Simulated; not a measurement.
**C₇H₉N: a spread of methods and bases**

How do the results and run time of C₇H₉N respond when the settings are drawn wide?

Program: an electronic-structure code, Gaussian basis. Level of theory: the settings change from run to run. These are calculated values, not measurements.

## Step 1: The geometry

The geometry comes from an earlier relaxation with PBE0-D4 in a triple-zeta def2 set; it is a stationary point, not always the lowest conformer.

SMILES `Cc1cccc(N)c1`, 17 atoms, charge 0, spin multiplicity 1.

Atoms are counted from 1 here; the program's logs count them from 0.

Bond lengths: C1–C2 1.499 Å, C1–H9 1.092 Å, C1–H10 1.092 Å, C1–H11 1.095 Å, C2–C3 1.392 Å, C2–C8 1.388 Å, C3–C4 1.386 Å, C3–H12 1.084 Å, C4–C5 1.383 Å, C4–H13 1.085 Å, C5–C6 1.395 Å, C5–H14 1.085 Å, C6–N7 1.386 Å, C6–C8 1.395 Å, N7–H15 1.007 Å, N7–H16 1.007 Å, C8–H17 1.087 Å. Angles: C2–C1–H9 111.3°, C2–C1–H10 111.5°, C2–C1–H11 110.8°, H9–C1–H10 108.2°, H9–C1–H11 107.3°, H10–C1–H11 107.5°, C1–C2–C3 120.7°, C1–C2–C8 120.3°, C3–C2–C8 119.0°, C2–C3–C4 119.9°, C2–C3–H12 119.9°, C4–C3–H12 120.3°, C3–C4–C5 121.0°, C3–C4–H13 119.8°, C5–C4–H13 119.3°, C4–C5–C6 119.9°, C4–C5–H14 120.3°, C6–C5–H14 119.7° and more.

## Step 2: B97M-V/pcseg-2

This run has high accuracy.

in.yaml

```yaml
crystal:
  periodic: [false, false, false]
  atoms:
    - {symbol: C, position_ang: [1.558809, -1.614121, 1.132656]}
    - {symbol: C, position_ang: [0.774492, -0.648193, 0.297027]}
    - {symbol: C, position_ang: [1.340637, -0.062582, -0.831861]}
    - {symbol: C, position_ang: [0.611283, 0.853786, -1.573103]}
    - {symbol: C, position_ang: [-0.678794, 1.197153, -1.210617]}
    - {symbol: C, position_ang: [-1.263197, 0.616888, -0.084468]}
    - {symbol: N, position_ang: [-2.575962, 0.901765, 0.258705]}
    - {symbol: C, position_ang: [-0.521469, -0.304267, 0.655478]}
    - {symbol: H, position_ang: [2.266716, -2.179880, 0.524136]}
    - {symbol: H, position_ang: [0.905243, -2.322967, 1.644561]}
    - {symbol: H, position_ang: [2.135757, -1.086901, 1.899038]}
    - {symbol: H, position_ang: [2.349905, -0.325646, -1.128269]}
    - {symbol: H, position_ang: [1.053658, 1.308804, -2.452578]}
    - {symbol: H, position_ang: [-1.243408, 1.909501, -1.803336]}
    - {symbol: H, position_ang: [-2.813086, 0.741193, 1.223743]}
    - {symbol: H, position_ang: [-2.927068, 1.782284, -0.079904]}
    - {symbol: H, position_ang: [-0.973516, -0.766806, 1.528783]}
basis:
  gaussian: {orbitals: pcseg-2}
hamiltonian: {xc: {name: B97M-V}}
accuracy: high
```

The run is started by

```bash
dft run in.yaml --threads 2 --pin off --events-out ev --progress --plain --max-ram 32768MiB --backend cuda --devices 0, --max-vram 18GiB
```

Standard output:

```text
Functional definition: B97M-V
  name "B97M-V"
  cite "Mardirossian & Head-Gordon, J. Chem. Phys. 142, 074111 (2015) doi:10.1063/1.4907719"
  cite "Becke, J. Chem. Phys. 107, 8554 (1997) doi:10.1063/1.475007"
  cite "Vydrov & Van Voorhis, J. Chem. Phys. 133, 244103 (2010) doi:10.1063/1.3521275"
  # Of w^i u^j: cxij and so on, Table III.
  parameter cx00 = 1.000
  parameter cx01 = 1.308
  parameter cx02 = 1.901
  parameter cx10 = 0.416
  parameter cx11 = 3.070
  parameter css00 = 1.000
  parameter css02 = -1.855
  parameter css10 = -5.668
  parameter css32 = -20.497
  parameter css42 = -20.364
  parameter cos00 = 1.000
  parameter cos01 = 1.573
  parameter cos03 = -6.298
  parameter cos10 = 2.535
  parameter cos32 = -6.427
  parameter b = 6.0
  parameter c = 0.01
  gx(w, u) = cx00 + cx01*u + cx02*u^2 + (cx10 + cx11*u)*w
  gss(w, u) = css00 + css02*u^2 + css10*w + (css32*w^3 + css42*w^4)*u^2
  gos(w, u) = cos00 + cos01*u + cos03*u^3 + cos10*w + cos32*w^3*u^2
  exchange = spin_sum(e_x_unif_s*gx(b97_w, b97_u_x))
  correlation = spin_sum(e_c_pw_mod_same_spin*gss(b97_w, b97_u_same))
      + integral(e_c_pw_mod_opposite_spin*gos(b97_w_opposite, b97_u_opposite)) + vv10(b, c)
6872 factors; integrals over basis functions are off by at most 9.5e-8 eV
mean field evaluation 1: about -8881.2817 eV, gradient 8.6e1 eV
mean field evaluation 2: about -8863.3469 eV, gradient 1.2e2 eV
mean field evaluation 4: about -8898.8202 eV, gradient 1.1e1 eV
mean field evaluation 8: about -8899.0978 eV, gradient 5.5e-1 eV
mean field evaluation 16: about -8899.0983 eV, gradient 2.6e-4 eV
mean field -8899.09834416 eV, -327.0358321222 hartree, gradient 2.2e-8 eV, S^2 0.000000; 0 other end points of the search recorded, 0 dependent functions left out
reference -8899.09835308 eV, -327.0358324500 hartree; 29, 29 occupied and 337, 337 virtual orbitals, 6872 factors
Total energy: -8899.09835308 eV, -327.0358324500 hartree
```

It took 17 s on 1 × H100 (card shared with other runs) with 2 threads of AMD EPYC 7R13, shared host; peak host memory 1.9 GiB.

## Step 3: B2PLYP/cc-pVTZ

Set apart from the defaults: charge +1, multiplicity 2.

in.yaml, as its differences from that of step 2:

```diff
@@ -21,4 +21,6 @@
 basis:
-  gaussian: {orbitals: pcseg-2}
-hamiltonian: {xc: {name: B97M-V}}
-accuracy: high
+  gaussian: {orbitals: cc-pVTZ}
+total_charge: 1
+magnetization: {spin_polarized: true, initial_magnetization: 1}
+hamiltonian: {xc: {name: B2PLYP}}
+output: {forces: true}
```

Same command.

Standard output (excerpt; [...] marks lines left out):

```text
Functional definition: B2PLYP
  name "B2PLYP"
  cite "Grimme, J. Chem. Phys. 124, 034108 (2006) doi:10.1063/1.2148954"
  cite "Becke, Phys. Rev. A 38, 3098 (1988) doi:10.1103/PhysRevA.38.3098"
  cite "Lee, Yang & Parr, Phys. Rev. B 37, 785 (1988) doi:10.1103/PhysRevB.37.785"
[...]
2100 factors; integrals over basis functions are off by at most 1.1e-3 eV
[...]
mean field -8872.01055502 eV, -326.0403742323 hartree, gradient 8.9e-6 eV, S^2 0.818175; 2 other end points of the search recorded, 0 dependent functions left out
8 core orbitals not correlated: weight in the atoms' cores, before any rotation towards them, 1.000 or more for the frozen orbitals, at most 0.000 for the correlated occupied ones
reference -8872.01073520 eV, -326.0403808538 hartree; 21, 20 occupied and 337, 338 virtual orbitals, 2100 factors
second order -42.65602840 eV of doubles, -0.00000000 eV of singles
[...]
Atom 7 at    -0.521469    -0.304267     0.655478 Å, force     0.704713    -1.017185     0.736255 eV/Å
Atom 8 at     2.266716    -2.179880     0.524136 Å, force    -0.083033     0.079823     0.056975 eV/Å
Atom 9 at     0.905243    -2.322967     1.644561 Å, force     0.078004     0.120283    -0.068144 eV/Å
Atom 10 at     2.135757    -1.086901     1.899038 Å, force    -0.060007     0.000889    -0.118085 eV/Å
Atom 11 at     2.349905    -0.325646    -1.128269 Å, force    -0.116495     0.030459     0.013570 eV/Å
Atom 12 at     1.053658     1.308804    -2.452578 Å, force    -0.095896    -0.050512     0.141357 eV/Å
Atom 13 at    -1.243408     1.909501    -1.803336 Å, force     0.108740    -0.094752     0.038054 eV/Å
Atom 14 at    -2.813086     0.741193     1.223743 Å, force    -0.332684    -0.414178     0.155557 eV/Å
Atom 15 at    -2.927068     1.782284    -0.079904 Å, force    -0.384279     0.042390    -0.386686 eV/Å
Atom 16 at    -0.973516    -0.766806     1.528783 Å, force     0.092349     0.045401    -0.133782 eV/Å
Dipole moment:    -0.465224     0.387049     0.109524 e Å
```

Run time: 9.5 s. Hardware: 1 × H100 (card shared with other runs) with 2 threads of AMD EPYC 7R13, shared host; peak host memory 2.3 GiB.

Largest force 2.329 eV/Å, ⟨S²⟩ 0.818.

## Step 4: PBE0/6-31++G**

Set apart from the defaults: coordinates scaled by 1.12.

in.yaml

```yaml
crystal:
  periodic: [false, false, false]
  atoms:
    - {symbol: C, position_ang: [1.745866, -1.807815, 1.268575]}
    - {symbol: C, position_ang: [0.867431, -0.725976, 0.332670]}
    - {symbol: C, position_ang: [1.501514, -0.070092, -0.931684]}
    - {symbol: C, position_ang: [0.684637, 0.956240, -1.761875]}
    - {symbol: C, position_ang: [-0.760249, 1.340811, -1.355891]}
    - {symbol: C, position_ang: [-1.414780, 0.690914, -0.094604]}
    - {symbol: N, position_ang: [-2.885078, 1.009977, 0.289750]}
    - {symbol: C, position_ang: [-0.584046, -0.340779, 0.734136]}
    - {symbol: H, position_ang: [2.538722, -2.441465, 0.587032]}
    - {symbol: H, position_ang: [1.013873, -2.601724, 1.841908]}
    - {symbol: H, position_ang: [2.392048, -1.217329, 2.126922]}
    - {symbol: H, position_ang: [2.631894, -0.364723, -1.263662]}
    - {symbol: H, position_ang: [1.180097, 1.465860, -2.746887]}
    - {symbol: H, position_ang: [-1.392617, 2.138642, -2.019737]}
    - {symbol: H, position_ang: [-3.150656, 0.830136, 1.370592]}
    - {symbol: H, position_ang: [-3.278316, 1.996158, -0.089492]}
    - {symbol: H, position_ang: [-1.090338, -0.858823, 1.712237]}
basis:
  gaussian: {orbitals: "6-31++G**"}
hamiltonian: {xc: {name: PBE0}}
```

The run is started by

```bash
dft run in.yaml --threads 2 --pin off --events-out ev --progress --plain --max-ram 32768MiB --backend cpu
```

Standard output:

```text
Functional definition: PBE0
  name "PBE0"
  cite "Adamo & Barone, J. Chem. Phys. 110, 6158 (1999) doi:10.1063/1.478522"
  cite "Perdew, Burke & Ernzerhof, Phys. Rev. Lett. 77, 3865 (1996) doi:10.1103/PhysRevLett.77.3865"
  parent pbe
  parameter a = 0.25
  parameter kappa = 0.804
  parameter beta = 0.06672455060314922
  exchange = (1 - a)*pbe_x(kappa = kappa, mu = beta*pi^2/3) + a*exact_x
  correlation = pbe_c(beta = beta)
2169 factors; their error is unknown
mean field evaluation 1: about -8868.9506 eV, gradient 6.5e1 eV
mean field evaluation 2: about -8863.2460 eV, gradient 8.0e1 eV
mean field evaluation 4: about -8880.0723 eV, gradient 6.2e0 eV
mean field evaluation 8: about -8880.1746 eV, gradient 1.6e-1 eV
mean field evaluation 16: about -8880.0593 eV, gradient 2.0e-4 eV
mean field -8880.05925445 eV, -326.3361584805 hartree, gradient 3.9e-5 eV, S^2 0.000000; 0 other end points of the search recorded, 0 dependent functions left out
reference -8880.05934120 eV, -326.3361616687 hartree; 29, 29 occupied and 177, 177 virtual orbitals, 2169 factors
Total energy: -8880.05934120 eV, -326.3361616687 hartree
```

Wall time 5 s (2 threads of AMD EPYC 7R13, shared host); peak memory 0.53 GiB.

## Step 5: HSE06/6-31++G**

Options: D3(BJ) dispersion.

in.yaml

```yaml
crystal:
  periodic: [false, false, false]
  atoms:
    - {symbol: C, position_ang: [1.558809, -1.614121, 1.132656]}
    - {symbol: C, position_ang: [0.774492, -0.648193, 0.297027]}
    - {symbol: C, position_ang: [1.340637, -0.062582, -0.831861]}
    - {symbol: C, position_ang: [0.611283, 0.853786, -1.573103]}
    - {symbol: C, position_ang: [-0.678794, 1.197153, -1.210617]}
    - {symbol: C, position_ang: [-1.263197, 0.616888, -0.084468]}
    - {symbol: N, position_ang: [-2.575962, 0.901765, 0.258705]}
    - {symbol: C, position_ang: [-0.521469, -0.304267, 0.655478]}
    - {symbol: H, position_ang: [2.266716, -2.179880, 0.524136]}
    - {symbol: H, position_ang: [0.905243, -2.322967, 1.644561]}
    - {symbol: H, position_ang: [2.135757, -1.086901, 1.899038]}
    - {symbol: H, position_ang: [2.349905, -0.325646, -1.128269]}
    - {symbol: H, position_ang: [1.053658, 1.308804, -2.452578]}
    - {symbol: H, position_ang: [-1.243408, 1.909501, -1.803336]}
    - {symbol: H, position_ang: [-2.813086, 0.741193, 1.223743]}
    - {symbol: H, position_ang: [-2.927068, 1.782284, -0.079904]}
    - {symbol: H, position_ang: [-0.973516, -0.766806, 1.528783]}
basis:
  gaussian: {orbitals: "6-31++G**"}
hamiltonian: {xc: {name: HSE06}, dispersion: d3bj}
output: {forces: true}
```

Launched as before.

Standard output (excerpt; [...] marks lines left out):

```text
Functional definition: HSE06
  name "HSE06"
  cite "Heyd, Scuseria & Ernzerhof, J. Chem. Phys. 118, 8207 (2003) doi:10.1063/1.1564060"
  cite "Krukau, Vydrov, Izmaylov & Scuseria, J. Chem. Phys. 125, 224106 (2006) doi:10.1063/1.2404663"
  cite "Heyd & Scuseria, J. Chem. Phys. 120, 7274 (2004) doi:10.1063/1.1668634"
  cite "Ernzerhof & Perdew, J. Chem. Phys. 109, 3313 (1998) doi:10.1063/1.476928"
  cite "Perdew, Burke & Ernzerhof, Phys. Rev. Lett. 77, 3865 (1996) doi:10.1103/PhysRevLett.77.3865"
  parent pbe
[...]
  # The whole range is PBE's own exchange, as in plane waves. The composition of these papers is wPBEh.
[...]
1862 factors; integrals over basis functions are off by at most 1.1e-3 eV
190 factors; integrals over basis functions are off by at most 5.6e-7 eV
[...]
Atom 7 at    -0.521469    -0.304267     0.655478 Å, force    -0.126483    -0.092591     0.195269 eV/Å
Atom 8 at     2.266716    -2.179880     0.524136 Å, force     0.054603    -0.054314    -0.039082 eV/Å
Atom 9 at     0.905243    -2.322967     1.644561 Å, force    -0.040987    -0.064392     0.040827 eV/Å
Atom 10 at     2.135757    -1.086901     1.899038 Å, force     0.046311     0.032119     0.060345 eV/Å
Atom 11 at     2.349905    -0.325646    -1.128269 Å, force     0.086050    -0.020333    -0.026408 eV/Å
Atom 12 at     1.053658     1.308804    -2.452578 Å, force     0.035240     0.038041    -0.072826 eV/Å
Atom 13 at    -1.243408     1.909501    -1.803336 Å, force    -0.045034     0.056178    -0.053370 eV/Å
Atom 14 at    -2.813086     0.741193     1.223743 Å, force    -0.054324    -0.011435     0.102404 eV/Å
Atom 15 at    -2.927068     1.782284    -0.079904 Å, force    -0.065165     0.092706    -0.027701 eV/Å
Atom 16 at    -0.973516    -0.766806     1.528783 Å, force    -0.036347    -0.040036     0.069328 eV/Å
Dipole moment:    -0.130136     0.177024     0.234806 e Å
```

Run time: 9.5 s. Hardware: 2 threads of AMD EPYC 7R13, shared host; peak memory 0.73 GiB.

Largest force 0.270 eV/Å, dipole 1.54 D.

## Step 6: SPW92/6-31G

in.yaml, as its differences from that of step 5:

```diff
@@ -21,4 +21,3 @@
 basis:
-  gaussian: {orbitals: "6-31++G**"}
-hamiltonian: {xc: {name: HSE06}, dispersion: d3bj}
-output: {forces: true}
+  gaussian: {orbitals: 6-31G}
+hamiltonian: {xc: {name: SPW92}}
```

The command is unchanged.

Standard output:

```text
Functional definition: SPW92
  name "SPW92"
  cite "Dirac, Proc. Camb. Phil. Soc. 26, 376 (1930) doi:10.1017/S0305004100016108"
  cite "Slater, Phys. Rev. 81, 385 (1951) doi:10.1103/PhysRev.81.385"
  cite "Perdew & Wang, Phys. Rev. B 45, 13244 (1992) doi:10.1103/PhysRevB.45.13244"
  exchange = slater_x
  correlation = pw_c
1309 factors; integrals over basis functions are off by at most 2.0e-4 eV
mean field evaluation 1: about -8797.5551 eV, gradient 7.8e1 eV
mean field evaluation 2: about -8785.4780 eV, gradient 1.0e2 eV
mean field evaluation 4: about -8812.5858 eV, gradient 7.5e0 eV
mean field evaluation 8: about -8812.6964 eV, gradient 2.0e-1 eV
mean field evaluation 16: about -8812.6965 eV, gradient 9.0e-5 eV
mean field -8812.69654568 eV, -323.8606245933 hartree, gradient 1.5e-5 eV, S^2 0.000000; 0 other end points of the search recorded, 0 dependent functions left out
reference -8812.69657247 eV, -323.8606255778 hartree; 29, 29 occupied and 61, 61 virtual orbitals, 1309 factors
Total energy: -8812.69657247 eV, -323.8606255778 hartree
```

Run time: 1.1 s. Hardware: 2 threads of AMD EPYC 7R13, shared host.

(Continued in part 2 of 2.)
